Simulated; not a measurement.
# FGeH₆N₃: a spread of methods and bases

Aim: run FGeH₆N₃ under a spread of inputs, and see what each costs and gives.

Method: the settings change from run to run; program: unnamed code, Gaussian basis.

## 1. The molecule

The geometry comes from an earlier relaxation with PBE0-D4 in a triple-zeta def2 set; it is a stationary point, not always the lowest conformer.

SMILES `[NH2][Ge]([NH2])([NH2])[F]`, 11 atoms, charge 0, spin multiplicity 1.

Atoms are counted from 1 here; the program's logs count them from 0.

Bond lengths: N1–Ge2 1.818 Å, N1–H6 1.010 Å, N1–H7 1.009 Å, Ge2–N3 1.802 Å, Ge2–N4 1.819 Å, Ge2–F5 1.743 Å, N3–H8 1.008 Å, N3–H9 1.008 Å, N4–H10 1.009 Å, N4–H11 1.010 Å. Angles: Ge2–N1–H6 115.0°, Ge2–N1–H7 115.7°, H6–N1–H7 110.0°, N1–Ge2–N3 106.1°, N1–Ge2–N4 124.9°, N1–Ge2–F5 101.8°, N3–Ge2–N4 106.1°, N3–Ge2–F5 117.0°, N4–Ge2–F5 101.7°, Ge2–N3–H8 116.0°, Ge2–N3–H9 116.0°, H8–N3–H9 111.0°, Ge2–N4–H10 115.7°, Ge2–N4–H11 114.8°, H10–N4–H11 109.9°.

Geometry (Å):

```
atom    x (Å)    y (Å)    z (Å)
  N1  -1.5174   0.8436  -0.2206
 Ge2   0.1618   0.2432   0.1353
  N3  -0.0185  -1.0136   1.4142
  N4   1.3009  -0.4523  -1.1002
  F5   0.9807   1.7153   0.5835
  H6  -1.5594   1.7019  -0.7504
  H7  -2.1508   0.1638  -0.6151
  H8   0.8353  -1.4448   1.7337
  H9  -0.6152  -0.7728   2.1906
 H10   0.9632  -1.2608  -1.6015
 H11   1.6846   0.2195  -1.7487
```

## 2. SPW92/def2-mTZVPP

This run has density fitting with def2-universal-jkfit.

Input file in.yaml:

```yaml
crystal:
  periodic: [false, false, false]
  atoms:
    - {symbol: N, position_ang: [-1.517384, 0.843601, -0.220645]}
    - {symbol: Ge, position_ang: [0.161838, 0.243248, 0.135263]}
    - {symbol: N, position_ang: [-0.018450, -1.013569, 1.414162]}
    - {symbol: N, position_ang: [1.300856, -0.452337, -1.100188]}
    - {symbol: F, position_ang: [0.980713, 1.715343, 0.583451]}
    - {symbol: H, position_ang: [-1.559422, 1.701920, -0.750392]}
    - {symbol: H, position_ang: [-2.150766, 0.163753, -0.615093]}
    - {symbol: H, position_ang: [0.835302, -1.444824, 1.733747]}
    - {symbol: H, position_ang: [-0.615230, -0.772815, 2.190628]}
    - {symbol: H, position_ang: [0.963172, -1.260833, -1.601496]}
    - {symbol: H, position_ang: [1.684570, 0.219513, -1.748736]}
basis:
  gaussian: {orbitals: def2-mTZVPP, fitting: {mean_field: def2-universal-jkfit}}
hamiltonian: {xc: {name: SPW92}}
```

The run is started by

```
$ dft run in.yaml --threads 4 --pin off --events-out ev --progress --plain --max-ram 10444MiB
```

The log of the run:

```text
Functional definition: SPW92
  name "SPW92"
  cite "Dirac, Proc. Camb. Phil. Soc. 26, 376 (1930) doi:10.1017/S0305004100016108"
  cite "Slater, Phys. Rev. 81, 385 (1951) doi:10.1103/PhysRev.81.385"
  cite "Perdew & Wang, Phys. Rev. B 45, 13244 (1992) doi:10.1103/PhysRevB.45.13244"
  exchange = slater_x
  correlation = pw_c
682 factors; integrals over basis functions are off by at most 1.6e0 eV
mean field evaluation 1: about -63644.0494 eV, gradient 1.2e2 eV
mean field evaluation 2: about -63583.6352 eV, gradient 2.0e2 eV
mean field evaluation 4: about -63667.4387 eV, gradient 2.1e1 eV
mean field evaluation 8: about -63668.1972 eV, gradient 2.9e-1 eV
mean field evaluation 16: about -63668.1973 eV, gradient 4.3e-5 eV
mean field -63668.19731359 eV, -2339.7630954203 hartree, gradient 4.3e-5 eV, S^2 0.000000; 0 other end points of the search recorded, 0 dependent functions left out
reference -63668.19733923 eV, -2339.7630963626 hartree; 34, 34 occupied and 128, 128 virtual orbitals, 682 factors
Total energy: -63668.19733923 eV, -2339.7630963626 hartree
```

Run time: 0.6 s. Hardware: 4 threads of Arm Neoverse V2, shared host.

## 3. wB97/def2-TZVPP

Options: coordinates scaled by 0.92, high accuracy.

Input file in.yaml:

```yaml
crystal:
  periodic: [false, false, false]
  atoms:
    - {symbol: N, position_ang: [-1.395993, 0.776113, -0.202994]}
    - {symbol: Ge, position_ang: [0.148891, 0.223788, 0.124442]}
    - {symbol: N, position_ang: [-0.016974, -0.932484, 1.301029]}
    - {symbol: N, position_ang: [1.196787, -0.416150, -1.012173]}
    - {symbol: F, position_ang: [0.902256, 1.578116, 0.536775]}
    - {symbol: H, position_ang: [-1.434668, 1.565767, -0.690361]}
    - {symbol: H, position_ang: [-1.978705, 0.150653, -0.565886]}
    - {symbol: H, position_ang: [0.768478, -1.329238, 1.595047]}
    - {symbol: H, position_ang: [-0.566012, -0.710990, 2.015378]}
    - {symbol: H, position_ang: [0.886118, -1.159966, -1.473376]}
    - {symbol: H, position_ang: [1.549805, 0.201952, -1.608837]}
basis:
  gaussian: {orbitals: def2-TZVPP}
hamiltonian: {xc: {name: wB97}}
accuracy: high
output: {forces: true}
```

Launched as before.

The log of the run:

```text
Functional definition: wB97
  name "wB97"
  cite "Chai & Head-Gordon, J. Chem. Phys. 128, 084106 (2008) doi:10.1063/1.2834918"
  cite "Becke, J. Chem. Phys. 107, 8554 (1997) doi:10.1063/1.475007"
  parameter omega = 0.4/bohr
  parameter cx1 = 1.13116
  parameter cx2 = -2.74915
  parameter cx3 = 12.0900
  parameter cx4 = -5.71642
  parameter css1 = -2.55352
  parameter css2 = 11.8926
  parameter css3 = -26.9452
  parameter css4 = 17.0927
  parameter cos1 = 3.99051
  parameter cos2 = -17.0066
  parameter cos3 = 1.07292
  parameter cos4 = 8.88211
  # The coefficients of nought are those of the uniform gas.
  exchange = spin_sum(e_x_unif_sr(omega)*poly(b97_u_x, 1, cx1, cx2, cx3, cx4)) + exact_x_lr(omega)
  correlation = spin_sum(e_c_pw_same_spin*poly(b97_u_same, 1, css1, css2, css3, css4))
      + integral(e_c_pw_opposite_spin*poly(b97_u_opposite, 1, cos1, cos2, cos3, cos4))
4458 factors; integrals over basis functions are off by at most 3.7e-8 eV
713 factors; integrals over basis functions are off by at most 1.1e-8 eV
mean field evaluation 1: about -63798.0195 eV, gradient 8.5e1 eV
mean field evaluation 2: about -63801.7440 eV, gradient 7.3e1 eV
mean field evaluation 4: about -63809.4511 eV, gradient 2.3e0 eV
mean field evaluation 8: about -63809.4585 eV, gradient 2.0e-1 eV
mean field evaluation 16: about -63809.4586 eV, gradient 7.2e-5 eV
mean field -63809.45858351 eV, -2344.9543513396 hartree, gradient 3.3e-8 eV, S^2 0.000000; 0 other end points of the search recorded, 0 dependent functions left out
the calculation of the forces begins
reference -63809.45858252 eV, -2344.9543513031 hartree; 34, 34 occupied and 222, 222 virtual orbitals, 4458 factors
Total energy: -63809.45858252 eV, -2344.9543513031 hartree
Atom 0 at    -1.395993     0.776113    -0.202994 Å, force    -1.717840     0.858726     2.440284 eV/Å
Atom 1 at     0.148891     0.223788     0.124442 Å, force    -0.653228    -1.056482    -0.535830 eV/Å
Atom 2 at    -0.016974    -0.932484     1.301029 Å, force    -1.450294    -2.741654    -0.563539 eV/Å
Atom 3 at     1.196787    -0.416150    -1.012173 Å, force     2.653845    -1.217675     1.077218 eV/Å
Atom 4 at     0.902256     1.578116     0.536775 Å, force     3.121659     5.566401     1.779656 eV/Å
Atom 5 at    -1.434668     1.565767    -0.690361 Å, force    -0.481571     4.177948    -2.341657 eV/Å
Atom 6 at    -1.978705     0.150653    -0.565886 Å, force    -3.278337    -3.095132    -1.673655 eV/Å
Atom 7 at     0.768478    -1.329238     1.595047 Å, force     3.934104    -2.362520     1.547848 eV/Å
Atom 8 at    -0.566012    -0.710990     2.015378 Å, force    -2.979246     0.839622     3.724836 eV/Å
Atom 9 at     0.886118    -1.159966    -1.473376 Å, force    -1.271316    -3.987026    -2.367452 eV/Å
Atom 10 at     1.549805     0.201952    -1.608837 Å, force     2.122226     3.017793    -3.087711 eV/Å
Dipole moment:    -0.216384    -0.242487    -0.334419 e Å
```

Wall time 29 s (4 threads of Arm Neoverse V2, shared host); peak memory 2.3 GiB.

Largest force 6.625 eV/Å, dipole 2.24 D.

## 4. r2SCAN0/pcseg-2

This run has unrestricted orbitals.

Input file in.yaml:

```yaml
crystal:
  periodic: [false, false, false]
  atoms:
    - {symbol: N, position_ang: [-1.517384, 0.843601, -0.220645]}
    - {symbol: Ge, position_ang: [0.161838, 0.243248, 0.135263]}
    - {symbol: N, position_ang: [-0.018450, -1.013569, 1.414162]}
    - {symbol: N, position_ang: [1.300856, -0.452337, -1.100188]}
    - {symbol: F, position_ang: [0.980713, 1.715343, 0.583451]}
    - {symbol: H, position_ang: [-1.559422, 1.701920, -0.750392]}
    - {symbol: H, position_ang: [-2.150766, 0.163753, -0.615093]}
    - {symbol: H, position_ang: [0.835302, -1.444824, 1.733747]}
    - {symbol: H, position_ang: [-0.615230, -0.772815, 2.190628]}
    - {symbol: H, position_ang: [0.963172, -1.260833, -1.601496]}
    - {symbol: H, position_ang: [1.684570, 0.219513, -1.748736]}
basis:
  gaussian: {orbitals: pcseg-2}
magnetization: {spin_polarized: true, initial_magnetization: 0}
hamiltonian: {xc: {name: r2SCAN0}}
output: {forces: true}
```

Same command.

The log of the run:

```text
Functional definition: r2SCAN0
  name "r2SCAN0"
  cite "Bursch, Neugebauer, Ehlert & Grimme, J. Chem. Phys. 156, 134105 (2022) doi:10.1063/5.0086040"
  cite "Furness, Kaplan, Ning, Perdew & Sun, J. Phys. Chem. Lett. 11, 8208 (2020) doi:10.1021/acs.jpclett.0c02405"
  cite "Furness, Kaplan, Ning, Perdew & Sun, J. Phys. Chem. Lett. 11, 9248 (2020) doi:10.1021/acs.jpclett.0c03077"
  parent r2scan
  parameter a = 0.25
  parameter k0 = 0.174
  parameter k1 = 0.065
  parameter a1 = 4.9479
  exchange = (1 - a)*r2scan_x(k0 = k0, k1 = k1, a1 = a1) + a*exact_x
  correlation = r2scan_c
1318 factors; their error is unknown
mean field evaluation 1: about -63788.4625 eV, gradient 6.7e1 eV
mean field evaluation 2: about -63778.8374 eV, gradient 8.0e1 eV
mean field evaluation 4: about -63804.1693 eV, gradient 2.4e0 eV
mean field evaluation 8: about -63804.1917 eV, gradient 2.6e-2 eV
mean field evaluation 16: about -63804.4061 eV, gradient 5.6e-5 eV
mean field -63804.40609617 eV, -2344.7686758546 hartree, gradient 5.6e-5 eV, S^2 0.000000; 0 other end points of the search recorded, 0 dependent functions left out
the calculation of the forces begins
reference -63804.40610841 eV, -2344.7686763043 hartree; 34, 34 occupied and 213, 213 virtual orbitals, 1318 factors
Total energy: -63804.40610841 eV, -2344.7686763043 hartree
Atom 0 at    -1.517384     0.843601    -0.220645 Å, force     0.104012    -0.037935    -0.158054 eV/Å
Atom 1 at     0.161838     0.243248     0.135263 Å, force     0.088266     0.144510     0.066347 eV/Å
Atom 2 at    -0.018450    -1.013569     1.414162 Å, force     0.093348     0.158667     0.061469 eV/Å
Atom 3 at     1.300856    -0.452337    -1.100188 Å, force    -0.156614     0.085145    -0.078036 eV/Å
Atom 4 at     0.980713     1.715343     0.583451 Å, force    -0.212921    -0.380269    -0.117392 eV/Å
Atom 5 at    -1.559422     1.701920    -0.750392 Å, force    -0.001853    -0.212711     0.121444 eV/Å
Atom 6 at    -2.150766     0.163753    -0.615093 Å, force     0.150671     0.176597     0.088306 eV/Å
Atom 7 at     0.835302    -1.444824     1.733747 Å, force    -0.214676     0.103466    -0.062863 eV/Å
Atom 8 at    -0.615230    -0.772815     2.190628 Å, force     0.154586    -0.067772    -0.179616 eV/Å
Atom 9 at     0.963172    -1.260833    -1.601496 Å, force     0.088862     0.203873     0.112299 eV/Å
Atom 10 at     1.684570     0.219513    -1.748736 Å, force    -0.093682    -0.173571     0.146095 eV/Å
Dipole moment:    -0.258666    -0.323392    -0.350614 e Å
```

Run time: 9 s. Hardware: 4 threads of Arm Neoverse V2, shared host; peak memory 0.93 GiB.

Largest force 0.451 eV/Å, dipole 2.61 D, ⟨S²⟩ 0.000.

## 5. PBEsol/def2-TZVP

Set apart from the defaults: multiplicity 3, restricted open-shell orbitals, atoms shaken by 0.08 Å, a point charge of -1.00 e beside it, high accuracy.

Input file in.yaml:

```yaml
crystal:
  periodic: [false, false, false]
  atoms:
    - {symbol: N, position_ang: [-1.602190, 0.873583, -0.233460]}
    - {symbol: Ge, position_ang: [0.230202, 0.157980, 0.086167]}
    - {symbol: N, position_ang: [0.013983, -1.067626, 1.442964]}
    - {symbol: N, position_ang: [1.193696, -0.353489, -1.015456]}
    - {symbol: F, position_ang: [1.047694, 1.647488, 0.531017]}
    - {symbol: H, position_ang: [-1.375849, 1.769148, -0.560375]}
    - {symbol: H, position_ang: [-2.146915, 0.066807, -0.551592]}
    - {symbol: H, position_ang: [0.818788, -1.305583, 1.679321]}
    - {symbol: H, position_ang: [-0.558508, -0.713552, 2.249567]}
    - {symbol: H, position_ang: [1.119561, -1.163253, -1.609761]}
    - {symbol: H, position_ang: [1.712703, 0.149456, -1.799213]}
basis:
  gaussian: {orbitals: def2-TZVP, point_charges: [{charge: -1.00, position_ang: [6.200, -0.825, 0.920]}]}
magnetization: {spin_polarized: false, initial_magnetization: 2}
hamiltonian: {xc: {name: PBEsol}}
accuracy: high
```

Same command.

The log of the run:

```text
Functional definition: PBEsol
  name "PBEsol"
  cite "Perdew et al., Phys. Rev. Lett. 100, 136406 (2008) doi:10.1103/PhysRevLett.100.136406"
  cite "Perdew, Burke & Ernzerhof, Phys. Rev. Lett. 77, 3865 (1996) doi:10.1103/PhysRevLett.77.3865"
  parent pbesol
  exchange = pbesol_x
  correlation = pbesol_c
3708 factors; integrals over basis functions are off by at most 2.6e-8 eV
mean field evaluation 1: about -63681.8476 eV, gradient 1.3e2 eV
mean field evaluation 2: about -63681.8425 eV, gradient 1.3e2 eV
mean field evaluation 4: about -63707.2323 eV, gradient 5.5e1 eV
mean field evaluation 8: about -63717.4252 eV, gradient 1.5e1 eV
mean field evaluation 16: about -63718.0317 eV, gradient 2.9e0 eV
mean field evaluation 32: about -63496.2293 eV, gradient 2.4e2 eV
mean field evaluation 64: about -63717.9451 eV, gradient 1.8e0 eV
mean field evaluation 96: about -63718.0387 eV, gradient 4.7e0 eV
mean field evaluation 128: about -63707.2874 eV, gradient 1.5e1 eV
mean field evaluation 160: about -63715.6207 eV, gradient 1.2e1 eV
mean field evaluation 192: about -63717.1540 eV, gradient 3.2e0 eV
mean field -63718.12149276 eV, -2341.5977751650 hartree, gradient 4.0e-8 eV, S^2 2.000000; 18 other end points of the search recorded, 0 dependent functions left out
reference -63718.12149711 eV, -2341.5977753250 hartree; 35, 33 occupied and 173, 175 virtual orbitals, 3708 factors
Total energy: -63718.12149711 eV, -2341.5977753250 hartree
```

Wall time 36 s (4 threads of Arm Neoverse V2, shared host); peak memory 1.3 GiB.

## 6. wB97X/def2-TZVP

Set apart from the defaults: atoms shaken by 0.03 Å, high accuracy.

Input file in.yaml:

```yaml
crystal:
  periodic: [false, false, false]
  atoms:
    - {symbol: N, position_ang: [-1.474359, 0.843493, -0.195308]}
    - {symbol: Ge, position_ang: [0.229549, 0.201953, 0.136746]}
    - {symbol: N, position_ang: [-0.020415, -1.046171, 1.428769]}
    - {symbol: N, position_ang: [1.282959, -0.441991, -1.071398]}
    - {symbol: F, position_ang: [0.945614, 1.757373, 0.597492]}
    - {symbol: H, position_ang: [-1.565701, 1.694923, -0.729689]}
    - {symbol: H, position_ang: [-2.161248, 0.181946, -0.618173]}
    - {symbol: H, position_ang: [0.816058, -1.448329, 1.730344]}
    - {symbol: H, position_ang: [-0.578247, -0.762101, 2.167727]}
    - {symbol: H, position_ang: [0.965240, -1.204159, -1.574153]}
    - {symbol: H, position_ang: [1.662054, 0.252545, -1.749468]}
basis:
  gaussian: {orbitals: def2-TZVP}
hamiltonian: {xc: {name: wB97X}}
accuracy: high
output: {forces: true}
```

Same command.

The log of the run:

```text
Functional definition: wB97X
  name "wB97X"
  cite "Chai & Head-Gordon, J. Chem. Phys. 128, 084106 (2008) doi:10.1063/1.2834918"
  cite "Becke, J. Chem. Phys. 107, 8554 (1997) doi:10.1063/1.475007"
  parameter omega = 0.3/bohr
  parameter cx = 0.157706
  parameter cx1 = 0.726479
  parameter cx2 = 1.04760
  parameter cx3 = -5.70635
  parameter cx4 = 13.2794
  parameter css1 = -4.33879
  parameter css2 = 18.2308
  parameter css3 = -31.7430
  parameter css4 = 17.2901
  parameter cos1 = 2.37031
  parameter cos2 = -11.3995
  parameter cos3 = 6.58405
  parameter cos4 = -3.78132
  # The coefficients of nought are those of the uniform gas.
  exchange = spin_sum(e_x_unif_sr(omega)*poly(b97_u_x, 1 - cx, cx1, cx2, cx3, cx4)) + cx*exact_x_sr(omega)
      + exact_x_lr(omega)
  correlation = spin_sum(e_c_pw_same_spin*poly(b97_u_same, 1, css1, css2, css3, css4))
      + integral(e_c_pw_opposite_spin*poly(b97_u_opposite, 1, cos1, cos2, cos3, cos4))
3716 factors; integrals over basis functions are off by at most 2.5e-8 eV
451 factors; integrals over basis functions are off by at most 2.2e-9 eV
mean field evaluation 1: about -63796.3798 eV, gradient 8.4e1 eV
mean field evaluation 2: about -63797.7927 eV, gradient 8.2e1 eV
mean field evaluation 4: about -63807.9473 eV, gradient 2.4e0 eV
mean field evaluation 8: about -63808.0425 eV, gradient 3.2e-1 eV
mean field evaluation 16: about -63808.0426 eV, gradient 1.2e-4 eV
mean field -63808.04263722 eV, -2344.9023162731 hartree, gradient 6.3e-8 eV, S^2 0.000000; 0 other end points of the search recorded, 0 dependent functions left out
the calculation of the forces begins
reference -63808.04263395 eV, -2344.9023161528 hartree; 34, 34 occupied and 174, 174 virtual orbitals, 3716 factors
Total energy: -63808.04263395 eV, -2344.9023161528 hartree
Atom 0 at    -1.474359     0.843493    -0.195308 Å, force    -0.811737    -1.126330    -0.749327 eV/Å
Atom 1 at     0.229549     0.201953     0.136746 Å, force    -2.589337     1.849379     1.899817 eV/Å
Atom 2 at    -0.020415    -1.046171     1.428769 Å, force     0.200798     0.433042    -2.357315 eV/Å
Atom 3 at     1.282959    -0.441991    -1.071398 Å, force     2.718991     1.790977    -1.774790 eV/Å
Atom 4 at     0.945614     1.757373     0.597492 Å, force     0.079161    -0.680233    -0.121220 eV/Å
Atom 5 at    -1.565701     1.694923    -0.729689 Å, force     0.340598     0.149539     0.140389 eV/Å
Atom 6 at    -2.161248     0.181946    -0.618173 Å, force     0.992401     0.600943     0.710772 eV/Å
Atom 7 at     0.816058    -1.448329     1.730344 Å, force     1.321086    -0.841842     0.671268 eV/Å
Atom 8 at    -0.578247    -0.762101     2.167727 Å, force    -1.202970     0.543155     1.586444 eV/Å
Atom 9 at     0.965240    -1.204159    -1.574153 Å, force    -0.665011    -1.874857    -1.002415 eV/Å
Atom 10 at     1.662054     0.252545    -1.749468 Å, force    -0.383978    -0.843773     0.996378 eV/Å
Dipole moment:    -0.116361    -0.384047    -0.430291 e Å
```

Wall time 24 s (4 threads of Arm Neoverse V2, shared host); peak memory 1.6 GiB.

Largest force 3.708 eV/Å, dipole 2.83 D.

## 7. wB97M-V/def2-TZVPD

Set apart from the defaults: charge +1, multiplicity 2, atoms shaken by 0.08 Å, relativity set to scalar.

Input file in.yaml:

```yaml
crystal:
  periodic: [false, false, false]
  atoms:
    - {symbol: N, position_ang: [-1.510778, 0.827537, -0.342626]}
    - {symbol: Ge, position_ang: [0.107563, 0.274981, 0.148137]}
    - {symbol: N, position_ang: [0.117134, -0.968601, 1.418758]}
    - {symbol: N, position_ang: [1.286093, -0.422822, -1.211469]}
    - {symbol: F, position_ang: [1.016267, 1.734899, 0.464250]}
    - {symbol: H, position_ang: [-1.584950, 1.654946, -0.604889]}
    - {symbol: H, position_ang: [-2.071102, 0.136231, -0.703015]}
    - {symbol: H, position_ang: [0.709912, -1.314615, 1.784792]}
    - {symbol: H, position_ang: [-0.563856, -0.906534, 2.005489]}
    - {symbol: H, position_ang: [1.032558, -1.219985, -1.547166]}
    - {symbol: H, position_ang: [1.668141, 0.120289, -1.834484]}
basis:
  gaussian: {orbitals: def2-TZVPD}
total_charge: 1
magnetization: {spin_polarized: true, initial_magnetization: 1}
hamiltonian: {xc: {name: wB97M-V}, pseudopotentials: {relativity: scalar}}
output: {forces: true}
```

Launched as before.

The log of the run:

```text
Functional definition: wB97M-V
  name "wB97M-V"
  cite "Mardirossian & Head-Gordon, J. Chem. Phys. 144, 214110 (2016) doi:10.1063/1.4952647"
  cite "Becke, J. Chem. Phys. 107, 8554 (1997) doi:10.1063/1.475007"
  cite "Vydrov & Van Voorhis, J. Chem. Phys. 133, 244103 (2010) doi:10.1063/1.3521275"
  # Of w^i u^j: cxij and so on, Table III.
  parameter omega = 0.3/bohr
  parameter cx = 0.15
  parameter cx01 = 1.007
  parameter cx10 = 0.259
  parameter css00 = 0.443
  parameter css04 = -1.437
  parameter css10 = -4.535
  parameter css20 = -3.390
  parameter css43 = 4.278
  parameter cos00 = 1.000
  parameter cos10 = 1.358
  parameter cos20 = 2.924
  parameter cos21 = -8.812
  parameter cos60 = -1.390
  parameter cos61 = 9.142
  parameter b = 6.0
  parameter c = 0.01
  gx(w, u) = 1 - cx + cx01*u + cx10*w
  gss(w, u) = css00 + css04*u^4 + css10*w + css20*w^2 + css43*w^4*u^3
  gos(w, u) = cos00 + cos10*w + (cos20 + cos21*u)*w^2 + (cos60 + cos61*u)*w^6
  exchange = spin_sum(e_x_unif_sr(omega)*gx(b97_w, b97_u_x)) + cx*exact_x_sr(omega) + exact_x_lr(omega)
  correlation = spin_sum(e_c_pw_mod_same_spin*gss(b97_w, b97_u_same))
      + integral(e_c_pw_mod_opposite_spin*gos(b97_w_opposite, b97_u_opposite)) + vv10(b, c)
1454 factors; their error is unknown
454 factors; integrals over basis functions are off by at most 9.4e-6 eV
mean field evaluation 1: about -64245.0277 eV, gradient 7.2e1 eV
mean field evaluation 2: about -64246.3370 eV, gradient 7.1e1 eV
mean field evaluation 4: about -64261.3979 eV, gradient 2.2e0 eV
mean field evaluation 8: about -64261.4557 eV, gradient 2.6e-1 eV
mean field evaluation 16: about -64261.5960 eV, gradient 1.3e-2 eV
mean field evaluation 32: about -64261.3510 eV, gradient 6.5e0 eV
mean field -64261.59600040 eV, -2361.5700949406 hartree, gradient 3.0e-5 eV, S^2 0.759219; 4 other end points of the search recorded, 0 dependent functions left out
the calculation of the forces begins
reference -64261.59606441 eV, -2361.5700972927 hartree; 34, 33 occupied and 225, 226 virtual orbitals, 1454 factors
Total energy: -64261.59606441 eV, -2361.5700972927 hartree
Relativity: scalar
Atom 0 at    -1.510778     0.827537    -0.342626 Å, force     3.341302    -8.424448     3.882261 eV/Å
Atom 1 at     0.107563     0.274981     0.148137 Å, force     0.953630     1.086916     2.292953 eV/Å
Atom 2 at     0.117134    -0.968601     1.418758 Å, force   -13.036364     9.963751   -14.922869 eV/Å
Atom 3 at     1.286093    -0.422822    -1.211469 Å, force    -1.886032     2.642908     6.497340 eV/Å
Atom 4 at     1.016267     1.734899     0.464250 Å, force    -0.483864    -0.891725    -0.376343 eV/Å
Atom 5 at    -1.584950     1.654946    -0.604889 Å, force    -1.162093     9.343441    -3.279577 eV/Å
Atom 6 at    -2.071102     0.136231    -0.703015 Å, force    -2.022892    -1.397024    -1.089084 eV/Å
Atom 7 at     0.709912    -1.314615     1.784792 Å, force    18.468151   -10.134984     9.949332 eV/Å
Atom 8 at    -0.563856    -0.906534     2.005489 Å, force    -5.793186     0.637876     4.190932 eV/Å
Atom 9 at     1.032558    -1.219985    -1.547166 Å, force    -1.593702    -6.921177    -2.762340 eV/Å
Atom 10 at     1.668141     0.120289    -1.834484 Å, force     3.215051     4.094467    -4.382604 eV/Å
Dipole moment:    -0.061629    -0.730882    -0.877698 e Å
```

It took 31 s on 4 threads of Arm Neoverse V2, shared host; peak memory 1.5 GiB.

Largest force 23.298 eV/Å, ⟨S²⟩ 0.759.

(Part 1 of 2 ends here.)
